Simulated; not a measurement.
# Ta4N5: the cost of one run

Program: an electronic-structure code. Level of theory: DFT PBE, scalar-relativistic, plane waves, PAW. These are calculated values, not measurements.

### Step 1. The structure to begin with

Symmetry: I4/m, No. 87, tetragonal system. The conventional cell has a = 6.873 Å, b = 6.873 Å, c = 4.275 Å, α = 90.00°, β = 90.00°, γ = 90.00°. Ta (site symmetry m) is surrounded by 6 N at 2.07 to 2.21 Å. N (site symmetry 4/m) is surrounded by 4 Ta at 2.07 Å. N (site symmetry m) has 5 Ta at 2.15 to 2.21 Å as nearest neighbours.

Structure file:

```cif
data_structure
_symmetry_space_group_name_H-M 'I4/m'
_symmetry_Int_Tables_number 87
_cell_length_a 6.8725
_cell_length_b 6.8725
_cell_length_c 4.2750
_cell_angle_alpha 90.000
_cell_angle_beta 90.000
_cell_angle_gamma 90.000
_cell_volume 201.91
loop_
_atom_site_label
_atom_site_type_symbol
_atom_site_symmetry_multiplicity
_atom_site_Wyckoff_symbol
_atom_site_fract_x
_atom_site_fract_y
_atom_site_fract_z
_atom_site_occupancy
Ta1 Ta 8 h 0.60542 0.78282 0.00000 1
N1 N 2 b 0.00000 0.00000 0.50000 1
N2 N 8 h 0.30904 0.90847 0.00000 1
```

The runs take a perfect supercell of 54 atoms; the defect goes to fractional position (0.500, 0.500, 0.000).

### Step 2. The perfect supercell

The input, input.yaml:

```yaml
crystal:
  lattice:
    - [3.43627, -3.43627, -6.412429]
    - [-3.436271, 3.436271, -6.412429]
    - [6.872541, 6.872541, -4.274953]
  atoms:
    - { symbol: Ta, position: [0.346591, 0.523994, 0.194123] }
    - { symbol: Ta, position: [0.346591, 0.523994, 0.694123] }
    - { symbol: Ta, position: [0.679924, 0.857327, 0.194123] }
    - { symbol: Ta, position: [0.679924, 0.857327, 0.694123] }
    - { symbol: Ta, position: [0.013258, 0.19066, 0.194123] }
    - { symbol: Ta, position: [0.013258, 0.19066, 0.694123] }
    - { symbol: Ta, position: [0.664556, 0.27631, 0.088701] }
    - { symbol: Ta, position: [0.664556, 0.27631, 0.588701] }
    - { symbol: Ta, position: [0.997889, 0.609643, 0.088701] }
    - { symbol: Ta, position: [0.997889, 0.609643, 0.588701] }
    - { symbol: Ta, position: [0.331223, 0.942976, 0.088701] }
    - { symbol: Ta, position: [0.331223, 0.942976, 0.588701] }
    - { symbol: Ta, position: [0.668777, 0.057024, 0.411299] }
    - { symbol: Ta, position: [0.668777, 0.057024, 0.911299] }
    - { symbol: Ta, position: [0.002111, 0.390357, 0.411299] }
    - { symbol: Ta, position: [0.002111, 0.390357, 0.911299] }
    - { symbol: Ta, position: [0.335444, 0.72369, 0.411299] }
    - { symbol: Ta, position: [0.335444, 0.72369, 0.911299] }
    - { symbol: Ta, position: [0.986742, 0.80934, 0.305877] }
    - { symbol: Ta, position: [0.986742, 0.80934, 0.805877] }
    - { symbol: Ta, position: [0.320076, 0.142673, 0.305877] }
    - { symbol: Ta, position: [0.320076, 0.142673, 0.805877] }
    - { symbol: Ta, position: [0.653409, 0.476006, 0.305877] }
    - { symbol: Ta, position: [0.653409, 0.476006, 0.805877] }
    - { symbol: "N", position: [0.5, 0.5, 0.0] }
    - { symbol: "N", position: [0.5, 0.5, 0.5] }
    - { symbol: "N", position: [0.833334, 0.833333, 0.0] }
    - { symbol: "N", position: [0.833334, 0.833333, 0.5] }
    - { symbol: "N", position: [0.166666, 0.166667, 0.0] }
    - { symbol: "N", position: [0.166666, 0.166667, 0.5] }
    - { symbol: "N", position: [0.164035, 0.763463, 0.108753] }
    - { symbol: "N", position: [0.164035, 0.763463, 0.608753] }
    - { symbol: "N", position: [0.497369, 0.096796, 0.108753] }
    - { symbol: "N", position: [0.497369, 0.096796, 0.608753] }
    - { symbol: "N", position: [0.830702, 0.430129, 0.108753] }
    - { symbol: "N", position: [0.830702, 0.430129, 0.608753] }
    - { symbol: "N", position: [0.508849, 0.291342, 0.299714] }
    - { symbol: "N", position: [0.508849, 0.291342, 0.799714] }
    - { symbol: "N", position: [0.842182, 0.624676, 0.299714] }
    - { symbol: "N", position: [0.842182, 0.624676, 0.799714] }
    - { symbol: "N", position: [0.175515, 0.958009, 0.299714] }
    - { symbol: "N", position: [0.175515, 0.958009, 0.799714] }
    - { symbol: "N", position: [0.824485, 0.041991, 0.200286] }
    - { symbol: "N", position: [0.824485, 0.041991, 0.700286] }
    - { symbol: "N", position: [0.157818, 0.375324, 0.200286] }
    - { symbol: "N", position: [0.157818, 0.375324, 0.700286] }
    - { symbol: "N", position: [0.491151, 0.708658, 0.200286] }
    - { symbol: "N", position: [0.491151, 0.708658, 0.700286] }
    - { symbol: "N", position: [0.169298, 0.569871, 0.391247] }
    - { symbol: "N", position: [0.169298, 0.569871, 0.891247] }
    - { symbol: "N", position: [0.502631, 0.903204, 0.391247] }
    - { symbol: "N", position: [0.502631, 0.903204, 0.891247] }
    - { symbol: "N", position: [0.835965, 0.236537, 0.391247] }
    - { symbol: "N", position: [0.835965, 0.236537, 0.891247] }
basis:
  ecutwfc: 420
  fft_grid_basis: typed
kpoints:
  mp_grid: { grid: [2, 2, 1] }
hamiltonian:
  xc: pbe
  pseudopotentials: { kind: paw }
scf:
  occupations: { method: gaussian, width: 0.05 }
output:
  forces: true
  stress: false
  eigenvalues: true
  bader: false
  write_density: true
  volumetric_format: npy
```

Launch:

```bash
$ dft run input.yaml --threads 8 --pin off --max-ram 16384MiB --backend cpu --events-out ev --progress --plain --runs-dir out
```

What time and memory should one allow on 8 threads of Intel Xeon Platinum 8259CL at 2.50GHz (Skylake/Cascade Lake), shared host?

About 11 s, with a peak of 3.2 GiB.
